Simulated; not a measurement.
# CuH₄ (doublet): wB97M-V, B2PLYP, RPA-PBE over vertical spin and charge gaps and displaced geometries, def2-SVP

How well do these functionals follow the top wave-function level for CuH₄ (doublet) over vertical spin and charge gaps and displaced geometries?

Computed with an electronic-structure code, Gaussian basis. Level: def2-SVP, all electrons in the functionals, frozen cores in the correlation of double hybrids and RPA.

To be run: wB97M-V, B2PLYP, RPA-PBE, at charge 0, doublet; charge 0, quartet; charge 1, singlet; charge 1, triplet; displaced geometry v1; displaced geometry v2.

25 further runs of the same task are left out: 5 for a known fault of the program, 11 that didn't finish, 9 set aside as unsound or not needed.

### Step 1. What is computed

The geometry is a PBE0/def2-TZVP stationary point (not a proven minimum).

5 atoms, charge 0, spin multiplicity 2.

Atoms are counted from 1 here; the program's logs count them from 0.

Bond lengths: Cu1–H2 1.572 Å, Cu1–H3 1.572 Å, Cu1–H4 1.572 Å, Cu1–H5 1.572 Å. Angles: H2–Cu1–H3 35.7°, H2–Cu1–H4 144.3°, H2–Cu1–H5 180.0°, H3–Cu1–H4 180.0°, H3–Cu1–H5 144.3°, H4–Cu1–H5 35.7°.

Geometry (Å):

```xyz
5
charge 0, multiplicity 2
Cu    0.00000    0.00000    0.00000
H     0.00000    0.48155    1.49640
H     0.00000   -0.48155    1.49640
H     0.00000    0.48155   -1.49640
H     0.00000   -0.48155   -1.49640
```

No dispersion term is added; wB97M-V holds VV10 nonlocal correlation.

The geometry shown and the zero of energy belong to the point charge 0, doublet. The yardstick, UCCSD(T), and other wave-function levels (R restricted, U unrestricted, valence and pair active spaces) come from earlier runs.

### Step 2. wB97M-V, charge 0, doublet

Input file in.yaml:

```yaml
crystal:
  periodic: [false, false, false]
  atoms:
    - {symbol: Cu, position_ang: [0.000000, 0.000000, 0.000000]}
    - {symbol: H, position_ang: [0.000000, 0.481552, 1.496401]}
    - {symbol: H, position_ang: [0.000000, -0.481552, 1.496401]}
    - {symbol: H, position_ang: [0.000000, 0.481552, -1.496401]}
    - {symbol: H, position_ang: [0.000000, -0.481552, -1.496401]}
basis:
  gaussian: {orbitals: def2-SVP}
magnetization: {spin_polarized: true, initial_magnetization: 1}
hamiltonian: {xc: {name: wB97M-V}}
output: {forces: true, orbitals: {seedname: orbitals}}
```

Command:

```bash
dft run in.yaml --threads 1 --pin off --events-out ev --progress --plain --max-ram 2393MiB
```

Standard output, shortened:

```text
Functional definition: wB97M-V
  name "wB97M-V"
  cite "Mardirossian & Head-Gordon, J. Chem. Phys. 144, 214110 (2016) doi:10.1063/1.4952647"
  cite "Becke, J. Chem. Phys. 107, 8554 (1997) doi:10.1063/1.475007"
  cite "Vydrov & Van Voorhis, J. Chem. Phys. 133, 244103 (2010) doi:10.1063/1.3521275"
  # Of w^i u^j: cxij and so on, Table III.
[...]
  gx(w, u) = 1 - cx + cx01*u + cx10*w
  gss(w, u) = css00 + css04*u^4 + css10*w + css20*w^2 + css43*w^4*u^3
  gos(w, u) = cos00 + cos10*w + (cos20 + cos21*u)*w^2 + (cos60 + cos61*u)*w^6
[...]
      + integral(e_c_pw_mod_opposite_spin*gos(b97_w_opposite, b97_u_opposite)) + vv10(b, c)
558 factors; integrals over basis functions are off by at most 9.3e-4 eV
133 factors; integrals over basis functions are off by at most 1.4e-4 eV
[...]
mean field -44692.81236070 eV, -1642.4305603794 hartree, gradient 3.8e-5 eV, S^2 0.756510; 0 other end points of the search recorded, 0 dependent functions left out
[...]
reference -44692.81241894 eV, -1642.4305625196 hartree; 17, 16 occupied and 34, 35 virtual orbitals, 558 factors
Total energy: -44692.81241894 eV, -1642.4305625196 hartree
Atom 0 at     0.000000     0.000000     0.000000 Å, force    -0.000000     0.000000     0.000000 eV/Å
Atom 1 at     0.000000     0.481552     1.496401 Å, force    -0.000000     0.119183    -0.012975 eV/Å
Atom 2 at     0.000000    -0.481552     1.496401 Å, force    -0.000000    -0.119183    -0.012975 eV/Å
Atom 3 at     0.000000     0.481552    -1.496401 Å, force    -0.000000     0.119183     0.012975 eV/Å
Atom 4 at     0.000000    -0.481552    -1.496401 Å, force     0.000000    -0.119183     0.012975 eV/Å
Dipole moment:     0.000000    -0.000000     0.000000 e Å
```

Wall time 11 s (1 thread of Arm Neoverse V2, shared host).

From the report: ⟨S²⟩ of the determinant 0.757 (pure doublet: 0.75).

### Step 3. wB97M-V, charge 0, quartet

in.yaml: that of step 2 with these lines changed.

```diff
@@ -10,3 +10,3 @@
   gaussian: {orbitals: def2-SVP}
-magnetization: {spin_polarized: true, initial_magnetization: 1}
+magnetization: {spin_polarized: true, initial_magnetization: 3}
 hamiltonian: {xc: {name: wB97M-V}}
```

Same command.

Standard output, shortened:

```text
Functional definition: wB97M-V
  name "wB97M-V"
  cite "Mardirossian & Head-Gordon, J. Chem. Phys. 144, 214110 (2016) doi:10.1063/1.4952647"
  cite "Becke, J. Chem. Phys. 107, 8554 (1997) doi:10.1063/1.475007"
  cite "Vydrov & Van Voorhis, J. Chem. Phys. 133, 244103 (2010) doi:10.1063/1.3521275"
  # Of w^i u^j: cxij and so on, Table III.
[...]
  gx(w, u) = 1 - cx + cx01*u + cx10*w
  gss(w, u) = css00 + css04*u^4 + css10*w + css20*w^2 + css43*w^4*u^3
  gos(w, u) = cos00 + cos10*w + (cos20 + cos21*u)*w^2 + (cos60 + cos61*u)*w^6
[...]
      + integral(e_c_pw_mod_opposite_spin*gos(b97_w_opposite, b97_u_opposite)) + vv10(b, c)
558 factors; integrals over basis functions are off by at most 9.3e-4 eV
133 factors; integrals over basis functions are off by at most 1.4e-4 eV
[...]
mean field -44686.36826959 eV, -1642.1937443990 hartree, gradient 6.2e-6 eV, S^2 3.752029; 4 other end points of the search recorded, 0 dependent functions left out
[...]
reference -44686.36833070 eV, -1642.1937466447 hartree; 18, 15 occupied and 33, 36 virtual orbitals, 558 factors
Total energy: -44686.36833070 eV, -1642.1937466447 hartree
Atom 0 at     0.000000     0.000000     0.000000 Å, force     0.000000    -0.000000     0.000000 eV/Å
Atom 1 at     0.000000     0.481552     1.496401 Å, force    -0.000000    -1.194576     2.041174 eV/Å
Atom 2 at     0.000000    -0.481552     1.496401 Å, force    -0.000000     1.194576     2.041174 eV/Å
Atom 3 at     0.000000     0.481552    -1.496401 Å, force    -0.000000    -1.194576    -2.041174 eV/Å
Atom 4 at     0.000000    -0.481552    -1.496401 Å, force    -0.000000     1.194576    -2.041174 eV/Å
Dipole moment:     0.000000    -0.000000     0.000000 e Å
```

It took 24 s on 1 thread of Arm Neoverse V2, shared host.

From the report: ⟨S²⟩ of the determinant 3.752 (pure quartet: 3.75).

From charge 0, doublet: +148.6 kcal/mol.

### Step 4. wB97M-V, charge 1, singlet

in.yaml: that of step 3 with these lines changed.

```diff
@@ -10,4 +10,4 @@
   gaussian: {orbitals: def2-SVP}
-magnetization: {spin_polarized: true, initial_magnetization: 3}
+total_charge: 1
 hamiltonian: {xc: {name: wB97M-V}}
-output: {forces: true, orbitals: {seedname: orbitals}}
+output: {orbitals: {seedname: orbitals}}
```

Launched as before.

Standard output, shortened:

```text
Functional definition: wB97M-V
  name "wB97M-V"
  cite "Mardirossian & Head-Gordon, J. Chem. Phys. 144, 214110 (2016) doi:10.1063/1.4952647"
  cite "Becke, J. Chem. Phys. 107, 8554 (1997) doi:10.1063/1.475007"
  cite "Vydrov & Van Voorhis, J. Chem. Phys. 133, 244103 (2010) doi:10.1063/1.3521275"
  # Of w^i u^j: cxij and so on, Table III.
[...]
  gx(w, u) = 1 - cx + cx01*u + cx10*w
  gss(w, u) = css00 + css04*u^4 + css10*w + css20*w^2 + css43*w^4*u^3
  gos(w, u) = cos00 + cos10*w + (cos20 + cos21*u)*w^2 + (cos60 + cos61*u)*w^6
[...]
      + integral(e_c_pw_mod_opposite_spin*gos(b97_w_opposite, b97_u_opposite)) + vv10(b, c)
558 factors; integrals over basis functions are off by at most 9.3e-4 eV
133 factors; integrals over basis functions are off by at most 1.4e-4 eV
[...]
mean field -44686.96895883 eV, -1642.2158193215 hartree, gradient 7.3e-5 eV, S^2 0.000000; 0 other end points of the search recorded, 0 dependent functions left out
reference -44686.96903852 eV, -1642.2158222501 hartree; 16, 16 occupied and 35, 35 virtual orbitals, 558 factors
Total energy: -44686.96903852 eV, -1642.2158222501 hartree
```

Wall time 4.4 s (1 thread of Arm Neoverse V2, shared host).

From charge 0, doublet: +134.8 kcal/mol.

### Step 5. wB97M-V, charge 1, triplet

in.yaml: that of step 4 with these lines changed.

```diff
@@ -11,2 +11,3 @@
 total_charge: 1
+magnetization: {spin_polarized: true, initial_magnetization: 2}
 hamiltonian: {xc: {name: wB97M-V}}
```

Same command.

Standard output, shortened:

```text
Functional definition: wB97M-V
  name "wB97M-V"
  cite "Mardirossian & Head-Gordon, J. Chem. Phys. 144, 214110 (2016) doi:10.1063/1.4952647"
  cite "Becke, J. Chem. Phys. 107, 8554 (1997) doi:10.1063/1.475007"
  cite "Vydrov & Van Voorhis, J. Chem. Phys. 133, 244103 (2010) doi:10.1063/1.3521275"
  # Of w^i u^j: cxij and so on, Table III.
[...]
  gx(w, u) = 1 - cx + cx01*u + cx10*w
  gss(w, u) = css00 + css04*u^4 + css10*w + css20*w^2 + css43*w^4*u^3
  gos(w, u) = cos00 + cos10*w + (cos20 + cos21*u)*w^2 + (cos60 + cos61*u)*w^6
[...]
      + integral(e_c_pw_mod_opposite_spin*gos(b97_w_opposite, b97_u_opposite)) + vv10(b, c)
558 factors; integrals over basis functions are off by at most 9.3e-4 eV
133 factors; integrals over basis functions are off by at most 1.4e-4 eV
[...]
mean field -44681.78098298 eV, -1642.0251647257 hartree, gradient 1.2e-5 eV, S^2 2.001935; 7 other end points of the search recorded, 0 dependent functions left out
reference -44681.78107391 eV, -1642.0251680673 hartree; 17, 15 occupied and 34, 36 virtual orbitals, 558 factors
Total energy: -44681.78107391 eV, -1642.0251680673 hartree
```

Wall time 35 s (1 thread of Arm Neoverse V2, shared host); peak memory 0.25 GiB.

From the report: ⟨S²⟩ of the determinant 2.002 (pure triplet: 2.00).

From charge 0, doublet: +254.4 kcal/mol.

### Step 6. wB97M-V, displaced geometry v1

Input file in.yaml:

```yaml
crystal:
  periodic: [false, false, false]
  atoms:
    - {symbol: Cu, position_ang: [0.001602, -0.000058, 0.002451]}
    - {symbol: H, position_ang: [0.000768, 0.465351, 1.487699]}
    - {symbol: H, position_ang: [0.048732, -0.438443, 1.445086]}
    - {symbol: H, position_ang: [-0.054044, 0.461847, -1.517914]}
    - {symbol: H, position_ang: [-0.096429, -0.485078, -1.569403]}
basis:
  gaussian: {orbitals: def2-SVP}
magnetization: {spin_polarized: true, initial_magnetization: 1}
hamiltonian: {xc: {name: wB97M-V}}
output: {orbitals: {seedname: orbitals}}
```

Launched as before.

Standard output, shortened:

```text
Functional definition: wB97M-V
  name "wB97M-V"
  cite "Mardirossian & Head-Gordon, J. Chem. Phys. 144, 214110 (2016) doi:10.1063/1.4952647"
  cite "Becke, J. Chem. Phys. 107, 8554 (1997) doi:10.1063/1.475007"
  cite "Vydrov & Van Voorhis, J. Chem. Phys. 133, 244103 (2010) doi:10.1063/1.3521275"
  # Of w^i u^j: cxij and so on, Table III.
[...]
  gx(w, u) = 1 - cx + cx01*u + cx10*w
  gss(w, u) = css00 + css04*u^4 + css10*w + css20*w^2 + css43*w^4*u^3
  gos(w, u) = cos00 + cos10*w + (cos20 + cos21*u)*w^2 + (cos60 + cos61*u)*w^6
[...]
      + integral(e_c_pw_mod_opposite_spin*gos(b97_w_opposite, b97_u_opposite)) + vv10(b, c)
555 factors; integrals over basis functions are off by at most 9.9e-4 eV
133 factors; integrals over basis functions are off by at most 1.4e-4 eV
[...]
mean field -44692.74234453 eV, -1642.4279873325 hartree, gradient 4.6e-5 eV, S^2 0.755907; 0 other end points of the search recorded, 0 dependent functions left out
reference -44692.74240238 eV, -1642.4279894587 hartree; 17, 16 occupied and 34, 35 virtual orbitals, 555 factors
Total energy: -44692.74240238 eV, -1642.4279894587 hartree
```

Wall time 10 s (1 thread of Arm Neoverse V2, shared host).

From the report: ⟨S²⟩ of the determinant 0.756 (pure doublet: 0.75).

From charge 0, doublet: +1.6 kcal/mol.

### Step 7. wB97M-V, displaced geometry v2

Input file in.yaml:

```yaml
crystal:
  periodic: [false, false, false]
  atoms:
    - {symbol: Cu, position_ang: [0.005466, 0.002885, 0.000666]}
    - {symbol: H, position_ang: [-0.159408, 0.492811, 1.508660]}
    - {symbol: H, position_ang: [-0.082788, -0.502717, 1.500480]}
    - {symbol: H, position_ang: [0.000321, 0.405118, -1.474108]}
    - {symbol: H, position_ang: [-0.102738, -0.577119, -1.576991]}
basis:
  gaussian: {orbitals: def2-SVP}
magnetization: {spin_polarized: true, initial_magnetization: 1}
hamiltonian: {xc: {name: wB97M-V}}
output: {forces: true, orbitals: {seedname: orbitals}}
```

Launched as before.

Standard output, shortened:

```text
Functional definition: wB97M-V
  name "wB97M-V"
  cite "Mardirossian & Head-Gordon, J. Chem. Phys. 144, 214110 (2016) doi:10.1063/1.4952647"
  cite "Becke, J. Chem. Phys. 107, 8554 (1997) doi:10.1063/1.475007"
  cite "Vydrov & Van Voorhis, J. Chem. Phys. 133, 244103 (2010) doi:10.1063/1.3521275"
  # Of w^i u^j: cxij and so on, Table III.
[...]
  gx(w, u) = 1 - cx + cx01*u + cx10*w
  gss(w, u) = css00 + css04*u^4 + css10*w + css20*w^2 + css43*w^4*u^3
  gos(w, u) = cos00 + cos10*w + (cos20 + cos21*u)*w^2 + (cos60 + cos61*u)*w^6
[...]
      + integral(e_c_pw_mod_opposite_spin*gos(b97_w_opposite, b97_u_opposite)) + vv10(b, c)
555 factors; integrals over basis functions are off by at most 1.0e-3 eV
133 factors; integrals over basis functions are off by at most 1.4e-4 eV
[...]
mean field -44692.72861832 eV, -1642.4274829036 hartree, gradient 7.8e-5 eV, S^2 0.757176; 0 other end points of the search recorded, 0 dependent functions left out
[...]
reference -44692.72867702 eV, -1642.4274850610 hartree; 17, 16 occupied and 34, 35 virtual orbitals, 555 factors
Total energy: -44692.72867702 eV, -1642.4274850610 hartree
Atom 0 at     0.005466     0.002885     0.000666 Å, force    -0.231116    -0.221848     0.023995 eV/Å
Atom 1 at    -0.159408     0.492811     1.508660 Å, force     0.213839    -0.280035    -0.313391 eV/Å
Atom 2 at    -0.082788    -0.502717     1.500480 Å, force    -0.103456     0.124537     0.017799 eV/Å
Atom 3 at     0.000321     0.405118    -1.474108 Å, force    -0.096146    -0.016975    -0.521779 eV/Å
Atom 4 at    -0.102738    -0.577119    -1.576991 Å, force     0.216879     0.394321     0.793377 eV/Å
Dipole moment:     0.034108    -0.036682     0.002480 e Å
```

Wall time 12 s (1 thread of Arm Neoverse V2, shared host).

From the report: ⟨S²⟩ of the determinant 0.757 (pure doublet: 0.75).

From charge 0, doublet: +1.9 kcal/mol.

### Step 8. B2PLYP, charge 0, doublet

Input file in.yaml:

```yaml
crystal:
  periodic: [false, false, false]
  atoms:
    - {symbol: Cu, position_ang: [0.000000, 0.000000, 0.000000]}
    - {symbol: H, position_ang: [0.000000, 0.481552, 1.496401]}
    - {symbol: H, position_ang: [0.000000, -0.481552, 1.496401]}
    - {symbol: H, position_ang: [0.000000, 0.481552, -1.496401]}
    - {symbol: H, position_ang: [0.000000, -0.481552, -1.496401]}
basis:
  gaussian: {orbitals: def2-SVP}
magnetization: {spin_polarized: true, initial_magnetization: 1}
hamiltonian: {xc: {name: B2PLYP}}
correlation: {electrons: outside_noble_gas}
```

Same command.

Standard output, shortened:

```text
Functional definition: B2PLYP
  name "B2PLYP"
  cite "Grimme, J. Chem. Phys. 124, 034108 (2006) doi:10.1063/1.2148954"
  cite "Becke, Phys. Rev. A 38, 3098 (1988) doi:10.1103/PhysRevA.38.3098"
  cite "Lee, Yang & Parr, Phys. Rev. B 37, 785 (1988) doi:10.1103/PhysRevB.37.785"
[...]
558 factors; integrals over basis functions are off by at most 9.3e-4 eV
[...]
mean field -44682.90163644 eV, -1642.0663479806 hartree, gradient 2.1e-6 eV, S^2 0.760902; 0 other end points of the search recorded, 0 dependent functions left out
9 core orbitals not correlated: weight in the atoms' cores, before any rotation towards them, 1.000 or more for the frozen orbitals, at most 0.000 for the correlated occupied ones
reference -44682.90177929 eV, -1642.0663532302 hartree; 8, 7 occupied and 34, 35 virtual orbitals, 558 factors
second order -13.26824343 eV of doubles, -0.00000000 eV of singles
Total energy: -44686.48420501 eV, -1642.1980049473 hartree
```

Run time: 2.4 s. Hardware: 1 thread of Arm Neoverse V2, shared host.

From the report: ⟨S²⟩ of the determinant 0.761 (pure doublet: 0.75).

### Step 9. B2PLYP, charge 0, quartet

in.yaml: that of step 8 with these lines changed.

```diff
@@ -10,3 +10,3 @@
   gaussian: {orbitals: def2-SVP}
-magnetization: {spin_polarized: true, initial_magnetization: 1}
+magnetization: {spin_polarized: true, initial_magnetization: 3}
 hamiltonian: {xc: {name: B2PLYP}}
```

The command is unchanged.

Standard output, shortened:

```text
Functional definition: B2PLYP
  name "B2PLYP"
  cite "Grimme, J. Chem. Phys. 124, 034108 (2006) doi:10.1063/1.2148954"
  cite "Becke, Phys. Rev. A 38, 3098 (1988) doi:10.1103/PhysRevA.38.3098"
  cite "Lee, Yang & Parr, Phys. Rev. B 37, 785 (1988) doi:10.1103/PhysRevB.37.785"
[...]
558 factors; integrals over basis functions are off by at most 9.3e-4 eV
[...]
mean field -44677.27457491 eV, -1641.8595572835 hartree, gradient 9.3e-7 eV, S^2 3.753289; 6 other end points of the search recorded, 0 dependent functions left out
9 core orbitals not correlated: weight in the atoms' cores, before any rotation towards them, 1.000 or more for the frozen orbitals, at most 0.000 for the correlated occupied ones
reference -44677.27472622 eV, -1641.8595628441 hartree; 9, 6 occupied and 33, 36 virtual orbitals, 558 factors
second order -9.72819380 eV of doubles, -0.00000000 eV of singles
Total energy: -44679.90133855 eV, -1641.9560890668 hartree
```

Wall time 8.5 s (1 thread of Arm Neoverse V2, shared host).

From the report: ⟨S²⟩ of the determinant 3.753 (pure quartet: 3.75).

From charge 0, doublet: +151.8 kcal/mol.

### Step 10. B2PLYP, charge 1, singlet

in.yaml: that of step 9 with these lines changed.

```diff
@@ -10,3 +10,3 @@
   gaussian: {orbitals: def2-SVP}
-magnetization: {spin_polarized: true, initial_magnetization: 3}
+total_charge: 1
 hamiltonian: {xc: {name: B2PLYP}}
```

The command is unchanged.

Standard output, shortened:

```text
Functional definition: B2PLYP
  name "B2PLYP"
  cite "Grimme, J. Chem. Phys. 124, 034108 (2006) doi:10.1063/1.2148954"
  cite "Becke, Phys. Rev. A 38, 3098 (1988) doi:10.1103/PhysRevA.38.3098"
  cite "Lee, Yang & Parr, Phys. Rev. B 37, 785 (1988) doi:10.1103/PhysRevB.37.785"
[...]
558 factors; integrals over basis functions are off by at most 9.3e-4 eV
[...]
mean field -44677.28071415 eV, -1641.8597828965 hartree, gradient 6.1e-6 eV, S^2 0.000000; 0 other end points of the search recorded, 0 dependent functions left out
9 core orbitals not correlated: weight in the atoms' cores, before any rotation towards them, 1.000 or more for the frozen orbitals, at most 0.000 for the correlated occupied ones
reference -44677.28086605 eV, -1641.8597884786 hartree; 7, 7 occupied and 35, 35 virtual orbitals, 558 factors
second order -12.46791704 eV of doubles, -0.00000000 eV of singles
Total energy: -44680.64720365 eV, -1641.9834991037 hartree
```

Run time: 1.8 s. Hardware: 1 thread of Arm Neoverse V2, shared host.

From charge 0, doublet: +134.6 kcal/mol.

### Step 11. B2PLYP, charge 1, triplet

in.yaml: that of step 10 with these lines changed.

```diff
@@ -11,2 +11,3 @@
 total_charge: 1
+magnetization: {spin_polarized: true, initial_magnetization: 2}
 hamiltonian: {xc: {name: B2PLYP}}
```

The command is unchanged.

Standard output, shortened:

```text
Functional definition: B2PLYP
  name "B2PLYP"
  cite "Grimme, J. Chem. Phys. 124, 034108 (2006) doi:10.1063/1.2148954"
  cite "Becke, Phys. Rev. A 38, 3098 (1988) doi:10.1103/PhysRevA.38.3098"
  cite "Lee, Yang & Parr, Phys. Rev. B 37, 785 (1988) doi:10.1103/PhysRevB.37.785"
[...]
558 factors; integrals over basis functions are off by at most 9.3e-4 eV
[...]
mean field -44672.77534340 eV, -1641.6942135753 hartree, gradient 2.5e-6 eV, S^2 2.004502; 8 other end points of the search recorded, 0 dependent functions left out
9 core orbitals not correlated: weight in the atoms' cores, before any rotation towards them, 1.000 or more for the frozen orbitals, at most 0.000 for the correlated occupied ones
reference -44672.77551306 eV, -1641.6942198102 hartree; 8, 6 occupied and 34, 36 virtual orbitals, 558 factors
second order -9.41455648 eV of doubles, -0.00000000 eV of singles
Total energy: -44675.31744331 eV, -1641.7876340239 hartree
```

Run time: 8 s. Hardware: 1 thread of Arm Neoverse V2, shared host.

From the report: ⟨S²⟩ of the determinant 2.005 (pure triplet: 2.00).

From charge 0, doublet: +257.5 kcal/mol.

### Step 12. B2PLYP, displaced geometry v1

Input file in.yaml:

```yaml
crystal:
  periodic: [false, false, false]
  atoms:
    - {symbol: Cu, position_ang: [0.001602, -0.000058, 0.002451]}
    - {symbol: H, position_ang: [0.000768, 0.465351, 1.487699]}
    - {symbol: H, position_ang: [0.048732, -0.438443, 1.445086]}
    - {symbol: H, position_ang: [-0.054044, 0.461847, -1.517914]}
    - {symbol: H, position_ang: [-0.096429, -0.485078, -1.569403]}
basis:
  gaussian: {orbitals: def2-SVP}
magnetization: {spin_polarized: true, initial_magnetization: 1}
hamiltonian: {xc: {name: B2PLYP}}
correlation: {electrons: outside_noble_gas}
```

The command is unchanged.

Standard output, shortened:

```text
Functional definition: B2PLYP
  name "B2PLYP"
  cite "Grimme, J. Chem. Phys. 124, 034108 (2006) doi:10.1063/1.2148954"
  cite "Becke, Phys. Rev. A 38, 3098 (1988) doi:10.1103/PhysRevA.38.3098"
  cite "Lee, Yang & Parr, Phys. Rev. B 37, 785 (1988) doi:10.1103/PhysRevB.37.785"
[...]
555 factors; integrals over basis functions are off by at most 9.9e-4 eV
[...]
mean field -44682.85729455 eV, -1642.0647184461 hartree, gradient 7.6e-6 eV, S^2 0.759646; 0 other end points of the search recorded, 0 dependent functions left out
9 core orbitals not correlated: weight in the atoms' cores, before any rotation towards them, 1.000 or more for the frozen orbitals, at most 0.000 for the correlated occupied ones
reference -44682.85743600 eV, -1642.0647236445 hartree; 8, 7 occupied and 34, 35 virtual orbitals, 555 factors
second order -13.20110128 eV of doubles, -0.00000000 eV of singles
Total energy: -44686.42173335 eV, -1642.1957091560 hartree
```

Run time: 2.6 s. Hardware: 1 thread of Arm Neoverse V2, shared host.

From the report: ⟨S²⟩ of the determinant 0.760 (pure doublet: 0.75).

From charge 0, doublet: +1.4 kcal/mol.

[end of part 1 of 2]
